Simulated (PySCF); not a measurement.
# Running PySCF on CrH4S

Wanted: energy and properties of CrH4S from PySCF.

The runs use PySCF 2.14.0; method and basis as typed in the script.

4 further runs of the same task are left out: 4 that didn't finish.

## (1) Starting geometry

CrH4S: 6 atoms, charge 0, spin multiplicity 1.

Bond lengths: Cr1–S2 1.904 Å, Cr1–H3 1.552 Å, Cr1–H4 1.606 Å, Cr1–H5 1.552 Å, Cr1–H6 1.606 Å. Angles: S2–Cr1–H3 113.4°, S2–Cr1–H4 99.3°, S2–Cr1–H5 113.4°, S2–Cr1–H6 99.3°, H3–Cr1–H4 104.5°, H3–Cr1–H5 132.4°, H3–Cr1–H6 75.9°, H4–Cr1–H5 75.9°, H4–Cr1–H6 31.3°, H5–Cr1–H6 104.5°.

## (2) The script as written

input.py reads:

```python
from pyscf import gto, dft, solvent

mol = gto.M(
    atom='Cr 0.4471 0.4835 0.1414; S -0.775 -0.9368 -0.1965; H 0.0339 1.3803 1.3389; H 0.1616 1.3862 -1.1554; H 1.7561 0.3803 -0.6862; H -0.3644 1.6916 -0.5369',
    basis='lanl2dz',
    ecp={'Cr': 'lanl2dz', 'S': 'lanl2dz'},
    charge=0,
    spin=0,
    symmetry=True,
    verbose=4,
)
mf = dft.RKS(mol, xc='lda,vwn')
mf = mf.density_fit(auxbasis='def2-universal-jkfit')
mf = solvent.PCM(mf)
mf.with_solvent.eps = 20.5
mf.level_shift = 0.3
mf.kernel()
mf.mulliken_pop()
mf.dip_moment()
print('orbital energies (hartree):', mf.mo_energy[..., max(0, mol.nelec[1]-3):mol.nelec[0]+3].round(4))
```

Started as:

```sh
OMP_NUM_THREADS=1 python input.py
```

What it wrote:

```text
[lines on the frontier levels of each cycle are left out]
PySCF version 2.14.0

[INPUT] verbose = 4
[INPUT] num. atoms = 6
[INPUT] num. electrons = 24
[INPUT] charge = 0
[INPUT] spin (= nelec alpha-beta = 2S) = 0
[INPUT] symmetry True subgroup None
[INPUT] Mole.unit = angstrom
[INPUT] Symbol           X                Y                Z      unit          X                Y                Z       unit  Magmom
[INPUT]  1 Cr     0.447100000000   0.483500000000   0.141400000000 AA    0.844896550293   0.913682581227   0.267207274013 Bohr   0.0
[INPUT]  2 S     -0.775000000000  -0.936800000000  -0.196500000000 AA   -1.464537746538  -1.770295433493  -0.371331183477 Bohr   0.0
[INPUT]  3 H      0.033900000000   1.380300000000   1.338900000000 AA    0.064061715623   2.608388969737   2.530154308180 Bohr   0.0
[INPUT]  4 H      0.161600000000   1.386200000000  -1.155400000000 AA    0.305379741730   2.619538353872  -2.183389564322 Bohr   0.0
[INPUT]  5 H      1.756100000000   0.380300000000  -0.686200000000 AA    3.318548047349   0.718662845172  -1.296730066677 Bohr   0.0
[INPUT]  6 H     -0.364400000000   1.691600000000  -0.536900000000 AA   -0.688616199792   3.196660712314  -1.014593956279 Bohr   0.0

nuclear repulsion = 48.4473732280566
point group symmetry = C1
symmetry origin: [0. 0. 0.]
symmetry axis x: [1. 0. 0.]
symmetry axis y: [0. 1. 0.]
symmetry axis z: [0. 0. 1.]
num. orbitals of irrep A = 38
number of shells = 19
number of NR pGTOs = 73
number of NR cGTOs = 38
basis = lanl2dz
ecp = {'Cr': 'lanl2dz', 'S': 'lanl2dz'}

******** <class 'pyscf.solvent._attach_solvent.PCMDFRKS'> ********
method = PCMDFRKS
initial guess = minao
damping factor = 0
level_shift factor = 0.3
DIIS = <class 'pyscf.scf.diis.CDIIS'>
diis_start_cycle = 1
diis_space = 8
diis_damp = 0
SCF conv_tol = 1e-09
SCF conv_tol_grad = None
SCF max_cycles = 50
direct_scf = False
XC library pyscf.dft.libxc version 7.0.0
    S. Lehtola, C. Steigemann, M. J.T. Oliveira, and M. A.L. Marques.,  SoftwareX 7, 1–5 (2018)
XC functionals = lda,vwn
    P. A. M. Dirac.,  Math. Proc. Cambridge Philos. Soc. 26, 376 (1930)
    F. Bloch.,  Z. Phys. 57, 545 (1929)
    S. H. Vosko, L. Wilk, and M. Nusair.,  Can. J. Phys. 58, 1200 (1980)
radial grids:
    Treutler-Ahlrichs [JCP 102, 346 (1995); DOI:10.1063/1.469408] (M4) radial grids

becke partition: Becke, JCP 88, 2547 (1988); DOI:10.1063/1.454033
pruning grids: <function nwchem_prune>
grids dens level: 3
symmetrized grids: True
atomic radii adjust function: <function treutler_atomic_radii_adjust>
small_rho_cutoff = 0
******** <class 'pyscf.solvent.pcm.PCM'> (In testing) ********

WARN: PCM is an experimental feature. It is still in testing.
Features and APIs may be changed in the future.

lebedev_order = 29 (302 grids per sphere)
eps = 20.5
frozen = False
Set gradient conv threshold to 3.16228e-05
Initial guess from minao.
tot grids = 79016
PCM E_diel = -0.000252776671716875
Solvent Energy = -0.000252776671716875
init E= -96.7831124443016
PCM E_diel = -0.0707352274910139
Solvent Energy = -0.0707352274910139
cycle= 1 E= -95.7453944729615  delta_E= 1.04  |g|= 2.38  |ddm|= 4.77
PCM E_diel = -0.480142147133319
Solvent Energy = -0.480142147133319
cycle= 2 E= -85.9224173924007  delta_E= 9.82  |g|= 4.36  |ddm|= 5.75
PCM E_diel = -0.0416701655281555
Solvent Energy = -0.0416701655281555
cycle= 3 E= -96.5054260220247  delta_E= -10.6  |g|= 3.14  |ddm|= 3.17
PCM E_diel = -0.114891696047911
Solvent Energy = -0.114891696047911
cycle= 4 E= -93.6775882515951  delta_E= 2.83  |g|= 4.62  |ddm|= 0.992
PCM E_diel = -0.096781148788117
Solvent Energy = -0.096781148788117
cycle= 5 E= -95.4887492770206  delta_E= -1.81  |g|= 3.82  |ddm|= 0.643
PCM E_diel = -0.0407816501290102
Solvent Energy = -0.0407816501290102
[... 63 lines of further cycles left out ...]
cycle= 27 E= -98.4213035737527  delta_E= -7.2e-09  |g|= 0.000136  |ddm|= 9.11e-05
PCM E_diel = -0.00477087741507905
Solvent Energy = -0.00477087741507905
cycle= 28 E= -98.4213035772387  delta_E= -3.49e-09  |g|= 8.99e-05  |ddm|= 6.65e-05
PCM E_diel = -0.00477071269418515
Solvent Energy = -0.00477071269418515
cycle= 29 E= -98.4213035788484  delta_E= -1.61e-09  |g|= 6.07e-05  |ddm|= 4.84e-05
PCM E_diel = -0.00477059727644579
Solvent Energy = -0.00477059727644579
cycle= 30 E= -98.4213035796422  delta_E= -7.94e-10  |g|= 4.08e-05  |ddm|= 3.57e-05
PCM E_diel = -0.00477051866070812
Solvent Energy = -0.00477051866070812
cycle= 31 E= -98.4213035800317  delta_E= -3.9e-10  |g|= 2.76e-05  |ddm|= 2.63e-05
PCM E_diel = -0.00476932290115453
Solvent Energy = -0.00476932290115453
Extra cycle  E= -98.4213035668531  delta_E= 1.32e-08  |g|= 0.000253  |ddm|= 0.000175
SCF not converged.
SCF energy = -98.4213035668531
 ** Mulliken pop  **
pop of  0 Cr 3s           1.99424
pop of  0 Cr 4s           0.56724
pop of  0 Cr 5s           0.04852
pop of  0 Cr 3px          1.99771
pop of  0 Cr 3py          1.99843
pop of  0 Cr 3pz          1.99826
pop of  0 Cr 4px          0.13399
pop of  0 Cr 4py          0.06526
pop of  0 Cr 4pz          0.17102
pop of  0 Cr 5px          0.00384
pop of  0 Cr 5py          0.00406
pop of  0 Cr 5pz          0.00084
pop of  0 Cr 3dxy         0.80811
pop of  0 Cr 3dyz         0.63438
pop of  0 Cr 3dz^2        1.14559
pop of  0 Cr 3dxz         0.49941
pop of  0 Cr 3dx2-y2      0.63231
pop of  0 Cr 4dxy         0.25268
pop of  0 Cr 4dyz         0.32237
pop of  0 Cr 4dz^2        0.39235
pop of  0 Cr 4dxz         0.25201
pop of  0 Cr 4dx2-y2      0.32916
pop of  1 S 3s            1.06096
pop of  1 S 4s            0.87499
pop of  1 S 3px           0.74972
pop of  1 S 3py           0.74361
pop of  1 S 3pz           0.71247
pop of  1 S 4px           0.58442
pop of  1 S 4py           0.53029
pop of  1 S 4pz           0.64508
pop of  2 H 1s            0.43965
pop of  2 H 2s            0.58960
pop of  3 H 1s            0.48200
pop of  3 H 2s            0.41209
pop of  4 H 1s            0.43965
pop of  4 H 2s            0.58963
pop of  5 H 1s            0.48199
pop of  5 H 2s            0.41208
 ** Mulliken atomic charges  **
charge of    0Cr =     -0.25178
charge of    1S =      0.09847
charge of    2H =     -0.02924
charge of    3H =      0.10591
charge of    4H =     -0.02928
charge of    5H =      0.10593
Dipole moment(X, Y, Z, Debye):  0.36241,  0.40030,  0.11046
orbital energies (hartree): [-0.2993 -0.2632 -0.2059 -0.1824 -0.1447 -0.1123]
```

Wall time 18 s (1 thread of Arm Neoverse N1, shared host); peak memory 0.22 GiB.

## (3) Diagnosis

The run ended without converging, so the numbers of the unconverged step are no properties of the system. The cycles met their thresholds after 31, but the extra check cycle that follows did not, so PySCF calls the run unconverged. 

## (4) The mended script

Changes to input.py since step 2:

```diff
@@ -1,2 +1,2 @@
-from pyscf import gto, dft, solvent
+from pyscf import gto, dft, tdscf
 
@@ -13,7 +13,8 @@
 mf = mf.density_fit(auxbasis='def2-universal-jkfit')
-mf = solvent.PCM(mf)
-mf.with_solvent.eps = 20.5
 mf.level_shift = 0.3
 mf.kernel()
-mf.mulliken_pop()
+td = tdscf.TDA(mf)
+td.nstates = 6
+td.kernel()
+td.analyze(verbose=3)
 mf.dip_moment()
```

Started as:

```sh
OMP_NUM_THREADS=1 python input.py
```

The end of its log:

```text
[... earlier lines left out ...]
Excited State   1:    A      0.99742 eV   1243.04 nm  f=0.0009
Excited State   2:    A      1.96441 eV    631.15 nm  f=0.0000
Excited State   3:    A      2.26252 eV    547.99 nm  f=0.0005
Excited State   4:    A      2.70881 eV    457.71 nm  f=0.0032
Excited State   5:    A      2.94626 eV    420.82 nm  f=0.0014
Excited State   6:    A      3.26369 eV    379.89 nm  f=0.0011
Dipole moment(X, Y, Z, Debye):  0.33402,  0.27368,  0.14906
orbital energies (hartree): [-0.3007 -0.2634 -0.2104 -0.1883 -0.1502 -0.1164]
```

Wall time 17 s (1 thread of Arm Neoverse N1, shared host); peak memory 0.16 GiB.

The second script also asks for another step after the SCF.

## (5) Results

| quantity | value |
| --- | --- |
| first try | not converged: SCF after 31 cycles |
| edit | solvent: PCM, ε = 20.5 → none (gas phase); step after the SCF: analyze → tda; number of roots: none → 6 |
| second try | E(SCF) = -98.416942 Eh, μ = 0.46 D, excitations 1.00, 1.96, 2.26, 2.71, 2.95 eV |

What this shows: With that edit the run ends normally. It answers a changed question, though, since the edit touches what is computed and not only the solver.
